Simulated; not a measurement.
# C2H2F6O2Si: single points with varied inputs

How do the results and run time of C2H2F6O2Si respond when the settings are drawn wide?

Program: an electronic-structure code, Gaussian basis. Level of theory: the settings change from run to run. These are calculated values, not measurements.

### 1 The relaxed structure

The structure was relaxed beforehand with PBE0-D4 in a triple-zeta def2 set.

SMILES `FC(F)(F)O[SiH2]OC(F)(F)F`, 13 atoms, charge 0, spin multiplicity 1.

Atoms are counted from 1 here; the program's logs count them from 0.

Bond lengths: F1–C2 1.338 Å, C2–F3 1.332 Å, C2–F4 1.325 Å, C2–O5 1.337 Å, O5–Si6 1.654 Å, Si6–O7 1.658 Å, Si6–H12 1.473 Å, Si6–H13 1.466 Å, O7–C8 1.336 Å, C8–F9 1.334 Å, C8–F10 1.323 Å, C8–F11 1.341 Å. Angles: F1–C2–F3 107.5°, F1–C2–F4 108.0°, F1–C2–O5 112.0°, F3–C2–F4 108.1°, F3–C2–O5 111.4°, F4–C2–O5 109.5°, C2–O5–Si6 131.3°, O5–Si6–O7 110.7°, O5–Si6–H12 110.6°, O5–Si6–H13 104.2°, O7–Si6–H12 109.8°, O7–Si6–H13 105.5°, H12–Si6–H13 115.9°, Si6–O7–C8 128.5°, O7–C8–F9 111.3°, O7–C8–F10 110.0°, O7–C8–F11 111.9°, F9–C8–F10 108.1° and more.

Geometry (Å):

```
F     0.6784    0.5397   -2.1817
C    -0.3744    1.1830   -1.6642
F    -1.4263    0.3711   -1.7588
F    -0.6100    2.2517   -2.4112
O    -0.1599    1.5598   -0.3996
Si    0.6143    0.8005    0.8494
O    -0.2934   -0.4656    1.4177
C    -0.2521   -1.7501    1.0518
F     0.6491   -2.4275    1.7643
F    -1.4344   -2.3134    1.2415
F     0.0755   -1.8907   -0.2405
H     1.9354    0.3122    0.4190
H     0.6181    1.7946    1.9273
```

### 2 r2SCANh/aug-cc-pVTZ

This run has D3(BJ) with three-body dispersion, high accuracy.

File in.yaml:

```yaml
crystal:
  periodic: [false, false, false]
  atoms:
    - {symbol: F, position_ang: [0.678409, 0.539724, -2.181722]}
    - {symbol: C, position_ang: [-0.374367, 1.182991, -1.664163]}
    - {symbol: F, position_ang: [-1.426256, 0.371127, -1.758832]}
    - {symbol: F, position_ang: [-0.610009, 2.251660, -2.411177]}
    - {symbol: O, position_ang: [-0.159944, 1.559772, -0.399597]}
    - {symbol: Si, position_ang: [0.614309, 0.800482, 0.849390]}
    - {symbol: O, position_ang: [-0.293398, -0.465561, 1.417709]}
    - {symbol: C, position_ang: [-0.252141, -1.750113, 1.051814]}
    - {symbol: F, position_ang: [0.649141, -2.427547, 1.764269]}
    - {symbol: F, position_ang: [-1.434390, -2.313363, 1.241475]}
    - {symbol: F, position_ang: [0.075515, -1.890740, -0.240452]}
    - {symbol: H, position_ang: [1.935405, 0.312231, 0.418996]}
    - {symbol: H, position_ang: [0.618127, 1.794635, 1.927289]}
basis:
  gaussian: {orbitals: aug-cc-pVTZ}
hamiltonian: {xc: {name: r2SCANh}, dispersion: d3bjatm}
accuracy: high
output: {forces: true}
```

Launch:

```bash
dft run in.yaml --threads 4 --pin off --events-out ev --progress --plain --max-ram 63488MiB --backend cuda --devices 0, --max-vram 37GiB
```

What it wrote, shortened:

```text
Functional definition: r2SCANh
  name "r2SCANh"
  cite "Bursch, Neugebauer, Ehlert & Grimme, J. Chem. Phys. 156, 134105 (2022) doi:10.1063/5.0086040"
  cite "Furness, Kaplan, Ning, Perdew & Sun, J. Phys. Chem. Lett. 11, 8208 (2020) doi:10.1021/acs.jpclett.0c02405"
  cite "Furness, Kaplan, Ning, Perdew & Sun, J. Phys. Chem. Lett. 11, 9248 (2020) doi:10.1021/acs.jpclett.0c03077"
  parent r2scan
[...]
8894 factors; integrals over basis functions are off by at most 1.2e-8 eV
[...]
mean field -30380.64053500 eV, -1116.4679469233 hartree, gradient 3.6e-8 eV, S^2 0.000000; 0 other end points of the search recorded, 0 dependent functions left out
[...]
reference -30380.64053725 eV, -1116.4679470061 hartree; 49, 49 occupied and 507, 507 virtual orbitals, 8894 factors
Total energy: -30380.72672362 eV, -1116.4711142967 hartree
Atom 0 at     0.678409     0.539724    -2.181722 Å, force     0.102669    -0.073350    -0.047798 eV/Å
Atom 1 at    -0.374367     1.182991    -1.664163 Å, force     0.013840     0.037404     0.099894 eV/Å
Atom 2 at    -1.426256     0.371127    -1.758832 Å, force    -0.093505    -0.086909    -0.010463 eV/Å
Atom 3 at    -0.610009     2.251660    -2.411177 Å, force    -0.022407     0.080091    -0.077186 eV/Å
Atom 4 at    -0.159944     1.559772    -0.399597 Å, force    -0.066872     0.084295    -0.039317 eV/Å
Atom 5 at     0.614309     0.800482     0.849390 Å, force     0.158876     0.042167     0.069722 eV/Å
Atom 6 at    -0.293398    -0.465561     1.417709 Å, force    -0.102877    -0.033401     0.058721 eV/Å
Atom 7 at    -0.252141    -1.750113     1.051814 Å, force    -0.016734     0.100788     0.047511 eV/Å
Atom 8 at     0.649141    -2.427547     1.764269 Å, force     0.082766    -0.071238     0.054907 eV/Å
Atom 9 at    -1.434390    -2.313363     1.241475 Å, force    -0.087440    -0.060835     0.011446 eV/Å
Atom 10 at     0.075515    -1.890740    -0.240452 Å, force     0.035139     0.003637    -0.146493 eV/Å
Atom 11 at     1.935405     0.312231     0.418996 Å, force    -0.012519    -0.001111     0.002741 eV/Å
Atom 12 at     0.618127     1.794635     1.927289 Å, force     0.009066    -0.021538    -0.023685 eV/Å
Dipole moment:     0.287282     0.244622     0.269983 e Å
```

Run time: 16 s. Hardware: 1 × H100 (card shared with other runs) with 4 threads of AMD EPYC 7R13, shared host; peak host memory 2.3 GiB.

Largest force 0.179 eV/Å, dipole 2.23 D.

### 3 revPBE/cc-pVTZ

This run has atoms shaken by 0.08 Å, D3(BJ) dispersion, relativity set to scalar, high accuracy.

File in.yaml:

```yaml
crystal:
  periodic: [false, false, false]
  atoms:
    - {symbol: F, position_ang: [0.622045, 0.516119, -2.147239]}
    - {symbol: C, position_ang: [-0.495204, 1.042262, -1.850631]}
    - {symbol: F, position_ang: [-1.339720, 0.447683, -1.771910]}
    - {symbol: F, position_ang: [-0.547802, 2.194081, -2.399313]}
    - {symbol: O, position_ang: [-0.140063, 1.793002, -0.259298]}
    - {symbol: Si, position_ang: [0.625023, 0.724740, 0.822388]}
    - {symbol: O, position_ang: [-0.290001, -0.466261, 1.374023]}
    - {symbol: C, position_ang: [-0.109386, -1.750194, 1.126001]}
    - {symbol: F, position_ang: [0.679272, -2.453748, 1.807924]}
    - {symbol: F, position_ang: [-1.462791, -2.189372, 1.251123]}
    - {symbol: F, position_ang: [0.114755, -1.789819, -0.204702]}
    - {symbol: H, position_ang: [1.910849, 0.267548, 0.433167]}
    - {symbol: H, position_ang: [0.690874, 1.814231, 1.814906]}
basis:
  gaussian: {orbitals: cc-pVTZ}
hamiltonian: {xc: {name: revPBE}, dispersion: d3bj, pseudopotentials: {relativity: scalar}}
accuracy: high
output: {forces: true}
```

The command is unchanged.

What it wrote, shortened:

```text
Functional definition: revPBE
  name "revPBE"
  cite "Zhang & Yang, Phys. Rev. Lett. 80, 890 (1998) doi:10.1103/PhysRevLett.80.890"
  cite "Perdew, Burke & Ernzerhof, Phys. Rev. Lett. 77, 3865 (1996) doi:10.1103/PhysRevLett.77.3865"
[...]
6583 factors; integrals over basis functions are off by at most 2.0e-8 eV
[...]
mean field -30407.27913180 eV, -1117.4468972997 hartree, gradient 1.5e-8 eV, S^2 0.000000; 0 other end points of the search recorded, 0 dependent functions left out
[...]
reference -30407.27913611 eV, -1117.4468974578 hartree; 49, 49 occupied and 313, 313 virtual orbitals, 6583 factors
Total energy: -30407.98530739 eV, -1117.4728487740 hartree
Relativity: scalar
Atom 0 at     0.622045     0.516119    -2.147239 Å, force     3.492407    -2.722156    -1.539956 eV/Å
Atom 1 at    -0.495204     1.042262    -1.850631 Å, force    23.186182    18.938389     3.806795 eV/Å
[...]
Atom 3 at    -0.547802     2.194081    -2.399313 Å, force    -1.277696     3.037469    -3.176517 eV/Å
Atom 4 at    -0.140063     1.793002    -0.259298 Å, force    -0.160671    -3.186989    -1.115826 eV/Å
Atom 5 at     0.625023     0.724740     0.822388 Å, force    -0.061156     5.486562    -0.776812 eV/Å
Atom 6 at    -0.290001    -0.466261     1.374023 Å, force    -0.138042    -0.202480     2.844822 eV/Å
Atom 7 at    -0.109386    -1.750194     1.126001 Å, force    -5.910066     1.988961    -2.324465 eV/Å
Atom 8 at     0.679272    -2.453748     1.807924 Å, force     2.027026    -1.540907     1.551622 eV/Å
Atom 9 at    -1.462791    -2.189372     1.251123 Å, force     0.945244    -1.474115     0.314275 eV/Å
Atom 10 at     0.114755    -1.789819    -0.204702 Å, force     1.269097    -1.686774    -1.559030 eV/Å
Atom 11 at     1.910849     0.267548     0.433167 Å, force     1.240673    -0.791613    -0.508774 eV/Å
Atom 12 at     0.690874     1.814231     1.814906 Å, force     0.373037    -0.268207     0.870141 eV/Å
Dipole moment:     0.016764    -0.331842    -0.437469 e Å
```

Wall time 9.5 s (1 × H100 (card shared with other runs) with 4 threads of AMD EPYC 7R13, shared host); peak host memory 1.6 GiB.

Largest force 30.592 eV/Å, dipole 2.64 D.

### 4 r2SCAN/6-31G

Set apart from the defaults: atoms shaken by 0.03 Å.

File in.yaml:

```yaml
crystal:
  periodic: [false, false, false]
  atoms:
    - {symbol: F, position_ang: [0.662670, 0.540083, -2.176833]}
    - {symbol: C, position_ang: [-0.364523, 1.178323, -1.693611]}
    - {symbol: F, position_ang: [-1.427811, 0.367747, -1.761450]}
    - {symbol: F, position_ang: [-0.583603, 2.218503, -2.348458]}
    - {symbol: O, position_ang: [-0.139268, 1.598606, -0.390830]}
    - {symbol: Si, position_ang: [0.683552, 0.825812, 0.879603]}
    - {symbol: O, position_ang: [-0.274987, -0.514977, 1.452931]}
    - {symbol: C, position_ang: [-0.269360, -1.666115, 1.006226]}
    - {symbol: F, position_ang: [0.647057, -2.451455, 1.787381]}
    - {symbol: F, position_ang: [-1.437882, -2.246827, 1.236977]}
    - {symbol: F, position_ang: [0.002678, -1.886987, -0.239934]}
    - {symbol: H, position_ang: [1.932204, 0.259689, 0.388225]}
    - {symbol: H, position_ang: [0.670895, 1.804213, 1.981542]}
basis:
  gaussian: {orbitals: 6-31G}
hamiltonian: {xc: {name: r2SCAN}}
output: {forces: true}
```

Launch:

```bash
dft run in.yaml --threads 4 --pin off --events-out ev --progress --plain --max-ram 63488MiB --backend cpu
```

What it wrote, shortened:

```text
Functional definition: r2SCAN
  name "r2SCAN"
  cite "Furness, Kaplan, Ning, Perdew & Sun, J. Phys. Chem. Lett. 11, 8208 (2020) doi:10.1021/acs.jpclett.0c02405"
  cite "Furness, Kaplan, Ning, Perdew & Sun, J. Phys. Chem. Lett. 11, 9248 (2020) doi:10.1021/acs.jpclett.0c03077"
  parent r2scan
[...]
1385 factors; their error is unknown
[...]
mean field -30362.14265116 eV, -1115.7881622308 hartree, gradient 3.0e-5 eV, S^2 0.000000; 0 other end points of the search recorded, 0 dependent functions left out
[...]
reference -30362.14265868 eV, -1115.7881625068 hartree; 49, 49 occupied and 58, 58 virtual orbitals, 1385 factors
Total energy: -30362.14265868 eV, -1115.7881625068 hartree
Atom 0 at     0.662670     0.540083    -2.176833 Å, force     3.682081    -2.412833    -1.618124 eV/Å
Atom 1 at    -0.364523     1.178323    -1.693611 Å, force    -0.456254    -1.166497     5.080714 eV/Å
[...]
Atom 3 at    -0.583603     2.218503    -2.348458 Å, force    -1.427620     5.848920    -4.380079 eV/Å
Atom 4 at    -0.139268     1.598606    -0.390830 Å, force    -0.166101    -0.167250     0.125187 eV/Å
Atom 5 at     0.683552     0.825812     0.879603 Å, force    -0.010673     0.472578     0.849009 eV/Å
Atom 6 at    -0.274987    -0.514977     1.452931 Å, force     0.437804     6.906962     1.236656 eV/Å
Atom 7 at    -0.269360    -1.666115     1.006226 Å, force     0.221370    -5.717508     3.426838 eV/Å
Atom 8 at     0.647057    -2.451455     1.787381 Å, force     0.673988    -0.193427    -0.322974 eV/Å
Atom 9 at    -1.437882    -2.246827     1.236977 Å, force    -3.298357    -1.599100     0.504536 eV/Å
Atom 10 at     0.002678    -1.886987    -0.239934 Å, force     1.664433    -0.009274    -4.865960 eV/Å
Atom 11 at     1.932204     0.259689     0.388225 Å, force     0.642914    -0.231863    -0.123376 eV/Å
Atom 12 at     0.670895     1.804213     1.981542 Å, force     0.074565    -0.005803     0.055509 eV/Å
Dipole moment:     0.535057     0.606293     0.038998 e Å
```

It took 2.4 s on 4 threads of AMD EPYC 7R13, shared host.

Largest force 7.445 eV/Å, dipole 3.89 D.

### 5 PBEsol/6-31G*

This run has a grid of angular degree 47, finite nuclei.

File in.yaml:

```yaml
crystal:
  periodic: [false, false, false]
  atoms:
    - {symbol: F, position_ang: [0.678409, 0.539724, -2.181722]}
    - {symbol: C, position_ang: [-0.374367, 1.182991, -1.664163]}
    - {symbol: F, position_ang: [-1.426256, 0.371127, -1.758832]}
    - {symbol: F, position_ang: [-0.610009, 2.251660, -2.411177]}
    - {symbol: O, position_ang: [-0.159944, 1.559772, -0.399597]}
    - {symbol: Si, position_ang: [0.614309, 0.800482, 0.849390]}
    - {symbol: O, position_ang: [-0.293398, -0.465561, 1.417709]}
    - {symbol: C, position_ang: [-0.252141, -1.750113, 1.051814]}
    - {symbol: F, position_ang: [0.649141, -2.427547, 1.764269]}
    - {symbol: F, position_ang: [-1.434390, -2.313363, 1.241475]}
    - {symbol: F, position_ang: [0.075515, -1.890740, -0.240452]}
    - {symbol: H, position_ang: [1.935405, 0.312231, 0.418996]}
    - {symbol: H, position_ang: [0.618127, 1.794635, 1.927289]}
basis:
  gaussian: {orbitals: "6-31G*", final_grid: {core_spheres: 20, valence_spheres: 16, degree: 47}, nuclear_model: gaussian}
hamiltonian: {xc: {name: PBEsol}}
```

The command is unchanged.

What it wrote:

```text
Functional definition: PBEsol
  name "PBEsol"
  cite "Perdew et al., Phys. Rev. Lett. 100, 136406 (2008) doi:10.1103/PhysRevLett.100.136406"
  cite "Perdew, Burke & Ernzerhof, Phys. Rev. Lett. 77, 3865 (1996) doi:10.1103/PhysRevLett.77.3865"
  parent pbesol
  exchange = pbesol_x
  correlation = pbesol_c
1650 factors; their error is unknown
mean field evaluation 1: about -30263.5482 eV, gradient 7.6e1 eV
mean field evaluation 2: about -30242.6705 eV, gradient 1.4e2 eV
mean field evaluation 4: about -30272.1004 eV, gradient 6.8e0 eV
mean field evaluation 8: about -30272.1627 eV, gradient 5.9e-2 eV
mean field evaluation 16: about -30272.0336 eV, gradient 1.0e-4 eV
mean field -30272.03364410 eV, -1112.4767172993 hartree, gradient 4.3e-5 eV, S^2 0.000000; 0 other end points of the search recorded, 0 dependent functions left out
reference -30272.03367289 eV, -1112.4767183573 hartree; 49, 49 occupied and 124, 124 virtual orbitals, 1650 factors
Total energy: -30272.03367289 eV, -1112.4767183573 hartree
```

Wall time 2.6 s (4 threads of AMD EPYC 7R13, shared host).

### 6 B97/ANO-RCC-VTZP

This run has charge -1, multiplicity 2.

in.yaml: that of step 5 with these lines changed.

```diff
@@ -17,3 +17,6 @@
 basis:
-  gaussian: {orbitals: "6-31G*", final_grid: {core_spheres: 20, valence_spheres: 16, degree: 47}, nuclear_model: gaussian}
-hamiltonian: {xc: {name: PBEsol}}
+  gaussian: {orbitals: ANO-RCC-VTZP}
+total_charge: -1
+magnetization: {spin_polarized: true, initial_magnetization: 1}
+hamiltonian: {xc: {name: B97}}
+output: {forces: true}
```

Launch:

```bash
dft run in.yaml --threads 4 --pin off --events-out ev --progress --plain --max-ram 63488MiB --backend cuda --devices 0, --max-vram 37GiB
```

What it wrote, shortened:

```text
Functional definition: B97
  name "B97"
  cite "Becke, J. Chem. Phys. 107, 8554 (1997) doi:10.1063/1.475007"
[...]
      + integral(e_c_pw_opposite_spin*poly(b97_u_opposite, cos0, cos1, cos2))
2606 factors; their error is unknown
[...]
mean field -30418.50891403 eV, -1117.8595841847 hartree, gradient 1.0e-5 eV, S^2 0.750236; 7 other end points of the search recorded, 0 dependent functions left out
[...]
reference -30418.50898356 eV, -1117.8595867398 hartree; 50, 49 occupied and 312, 313 virtual orbitals, 2606 factors
Total energy: -30418.50898356 eV, -1117.8595867398 hartree
Relativity: scalar
Atom 0 at     0.678409     0.539724    -2.181722 Å, force     0.305853    -0.245768    -0.378177 eV/Å
Atom 1 at    -0.374367     1.182991    -1.664163 Å, force     0.478873     0.231788     1.016252 eV/Å
Atom 2 at    -1.426256     0.371127    -1.758832 Å, force    -0.601189    -0.391339    -0.207616 eV/Å
Atom 3 at    -0.610009     2.251660    -2.411177 Å, force    -0.186149     0.474808    -0.485574 eV/Å
Atom 4 at    -0.159944     1.559772    -0.399597 Å, force    -0.530395     0.182515    -0.806119 eV/Å
Atom 5 at     0.614309     0.800482     0.849390 Å, force     1.062917     0.614911     0.765893 eV/Å
Atom 6 at    -0.293398    -0.465561     1.417709 Å, force    -0.536487    -0.734769     0.087923 eV/Å
Atom 7 at    -0.252141    -1.750113     1.051814 Å, force     0.367730     0.978784     0.258230 eV/Å
Atom 8 at     0.649141    -2.427547     1.764269 Å, force     0.240459    -0.405387     0.247309 eV/Å
Atom 9 at    -1.434390    -2.313363     1.241475 Å, force    -0.659181    -0.427391     0.075108 eV/Å
Atom 10 at     0.075515    -1.890740    -0.240452 Å, force     0.041933    -0.252876    -0.542655 eV/Å
Atom 11 at     1.935405     0.312231     0.418996 Å, force     0.025074    -0.057426    -0.065021 eV/Å
Atom 12 at     0.618127     1.794635     1.927289 Å, force    -0.009438     0.032150     0.034448 eV/Å
Dipole moment:    -1.386176    -1.378531    -1.531153 e Å
```

It took 17 s on 1 × H100 (card shared with other runs) with 4 threads of AMD EPYC 7R13, shared host; peak host memory 1.5 GiB.

Largest force 1.447 eV/Å, ⟨S²⟩ 0.750.

### 7 wB97X-V/def2-mTZVPP

This run has density fitting with def2-universal-jkfit, high accuracy.

in.yaml: that of step 6 with these lines changed.

```diff
@@ -17,6 +17,4 @@
 basis:
-  gaussian: {orbitals: ANO-RCC-VTZP}
-total_charge: -1
-magnetization: {spin_polarized: true, initial_magnetization: 1}
-hamiltonian: {xc: {name: B97}}
-output: {forces: true}
+  gaussian: {orbitals: def2-mTZVPP, fitting: {mean_field: def2-universal-jkfit}}
+hamiltonian: {xc: {name: wB97X-V}}
+accuracy: high
```

Launch:

```bash
dft run in.yaml --threads 4 --pin off --events-out ev --progress --plain --max-ram 63488MiB --backend cpu
```

What it wrote, shortened:

```text
Functional definition: wB97X-V
  name "wB97X-V"
  cite "Mardirossian & Head-Gordon, Phys. Chem. Chem. Phys. 16, 9904 (2014) doi:10.1039/C3CP54374A"
  cite "Becke, J. Chem. Phys. 107, 8554 (1997) doi:10.1063/1.475007"
  cite "Vydrov & Van Voorhis, J. Chem. Phys. 133, 244103 (2010) doi:10.1063/1.3521275"
[...]
      + integral(e_c_pw_opposite_spin*poly(b97_u_opposite, cos0, cos1)) + vv10(b, c)
930 factors; integrals over basis functions are off by at most 1.6e0 eV
930 factors; integrals over basis functions are off by at most 9.3e-7 eV
[...]
mean field -30383.51010718 eV, -1116.5734017561 hartree, gradient 6.3e-8 eV, S^2 0.000000; 0 other end points of the search recorded, 0 dependent functions left out
reference -30383.51010699 eV, -1116.5734017492 hartree; 49, 49 occupied and 218, 218 virtual orbitals, 930 factors
Total energy: -30383.51010699 eV, -1116.5734017492 hartree
```

Wall time 31 s (4 threads of AMD EPYC 7R13, shared host); peak memory 1.6 GiB.

### 8 B2PLYP/STO-3G

Options: coordinates scaled by 0.96.

File in.yaml:

```yaml
crystal:
  periodic: [false, false, false]
  atoms:
    - {symbol: F, position_ang: [0.651272, 0.518135, -2.094453]}
    - {symbol: C, position_ang: [-0.359392, 1.135672, -1.597597]}
    - {symbol: F, position_ang: [-1.369206, 0.356282, -1.688479]}
    - {symbol: F, position_ang: [-0.585609, 2.161593, -2.314730]}
    - {symbol: O, position_ang: [-0.153546, 1.497381, -0.383613]}
    - {symbol: Si, position_ang: [0.589736, 0.768463, 0.815415]}
    - {symbol: O, position_ang: [-0.281662, -0.446938, 1.361001]}
    - {symbol: C, position_ang: [-0.242055, -1.680109, 1.009742]}
    - {symbol: F, position_ang: [0.623176, -2.330445, 1.693699]}
    - {symbol: F, position_ang: [-1.377015, -2.220829, 1.191816]}
    - {symbol: F, position_ang: [0.072495, -1.815110, -0.230834]}
    - {symbol: H, position_ang: [1.857989, 0.299742, 0.402236]}
    - {symbol: H, position_ang: [0.593402, 1.722849, 1.850197]}
basis:
  gaussian: {orbitals: STO-3G}
hamiltonian: {xc: {name: B2PLYP}}
output: {forces: true}
```

Launched as before.

What it wrote:

```text
Functional definition: B2PLYP
  name "B2PLYP"
  cite "Grimme, J. Chem. Phys. 124, 034108 (2006) doi:10.1063/1.2148954"
  cite "Becke, Phys. Rev. A 38, 3098 (1988) doi:10.1103/PhysRevA.38.3098"
  cite "Lee, Yang & Parr, Phys. Rev. B 37, 785 (1988) doi:10.1103/PhysRevB.37.785"
  parameter a = 0.53
  parameter c = 0.27
  exchange = (1 - a)*b88_x + a*exact_x
  correlation = (1 - c)*lyp_c + c*(mp2_os + mp2_ss)
881 factors; integrals over basis functions are off by at most 4.3e-5 eV
mean field evaluation 1: about -29925.1280 eV, gradient 5.4e1 eV
mean field evaluation 2: about -29925.3533 eV, gradient 5.5e1 eV
mean field evaluation 4: about -29933.8109 eV, gradient 1.1e0 eV
mean field evaluation 8: about -29933.8091 eV, gradient 1.5e-2 eV
mean field evaluation 16: about -29933.8091 eV, gradient 7.1e-7 eV
mean field -29933.80913489 eV, -1100.0471958425 hartree, gradient 7.1e-7 eV, S^2 0.000000; 0 other end points of the search recorded, 0 dependent functions left out
15 core orbitals not correlated: weight in the atoms' cores, before any rotation towards them, 0.999 or more for the frozen orbitals, at most 0.000 for the correlated occupied ones
reference -29933.80924012 eV, -1100.0471997098 hartree; 34, 34 occupied and 12, 12 virtual orbitals, 881 factors
second order -9.92178298 eV of doubles, -0.00000000 eV of singles
the calculation of the forces begins
Total energy: -29936.48812153 eV, -1100.1456467857 hartree
Atom 0 at     0.651272     0.518135    -2.094453 Å, force     7.152433    -4.330503    -3.310217 eV/Å
Atom 1 at    -0.359392     1.135672    -1.597597 Å, force     0.306802    -0.427923     0.119176 eV/Å
Atom 2 at    -1.369206     0.356282    -1.688479 Å, force    -7.309183    -5.653881    -0.503714 eV/Å
Atom 3 at    -0.585609     2.161593    -2.314730 Å, force    -1.663023     7.738673    -5.136320 eV/Å
Atom 4 at    -0.153546     1.497381    -0.383613 Å, force     0.063297     4.071937     6.358298 eV/Å
Atom 5 at     0.589736     0.768463     0.815415 Å, force     1.945797     0.672472     0.855337 eV/Å
Atom 6 at    -0.281662    -0.446938     1.361001 Å, force    -2.005000     6.569531     3.565152 eV/Å
Atom 7 at    -0.242055    -1.680109     1.009742 Å, force     0.474617    -0.043510    -0.287316 eV/Å
Atom 8 at     0.623176    -2.330445     1.693699 Å, force     6.206617    -4.512606     4.949407 eV/Å
Atom 9 at    -1.377015    -2.220829     1.191816 Å, force    -8.575787    -3.849402     1.448227 eV/Å
Atom 10 at     0.072495    -1.815110    -0.230834 Å, force     2.193215    -0.635848    -8.605782 eV/Å
Atom 11 at     1.857989     0.299742     0.402236 Å, force     0.915025    -0.179960    -0.119638 eV/Å
Atom 12 at     0.593402     1.722849     1.850197 Å, force     0.295190     0.581021     0.667390 eV/Å
Dipole moment:     0.275251     0.120332     0.146282 e Å
```

Wall time 2.5 s (4 threads of AMD EPYC 7R13, shared host).

Largest force 9.511 eV/Å, dipole 1.60 D.

(Continued in part 2 of 2.)
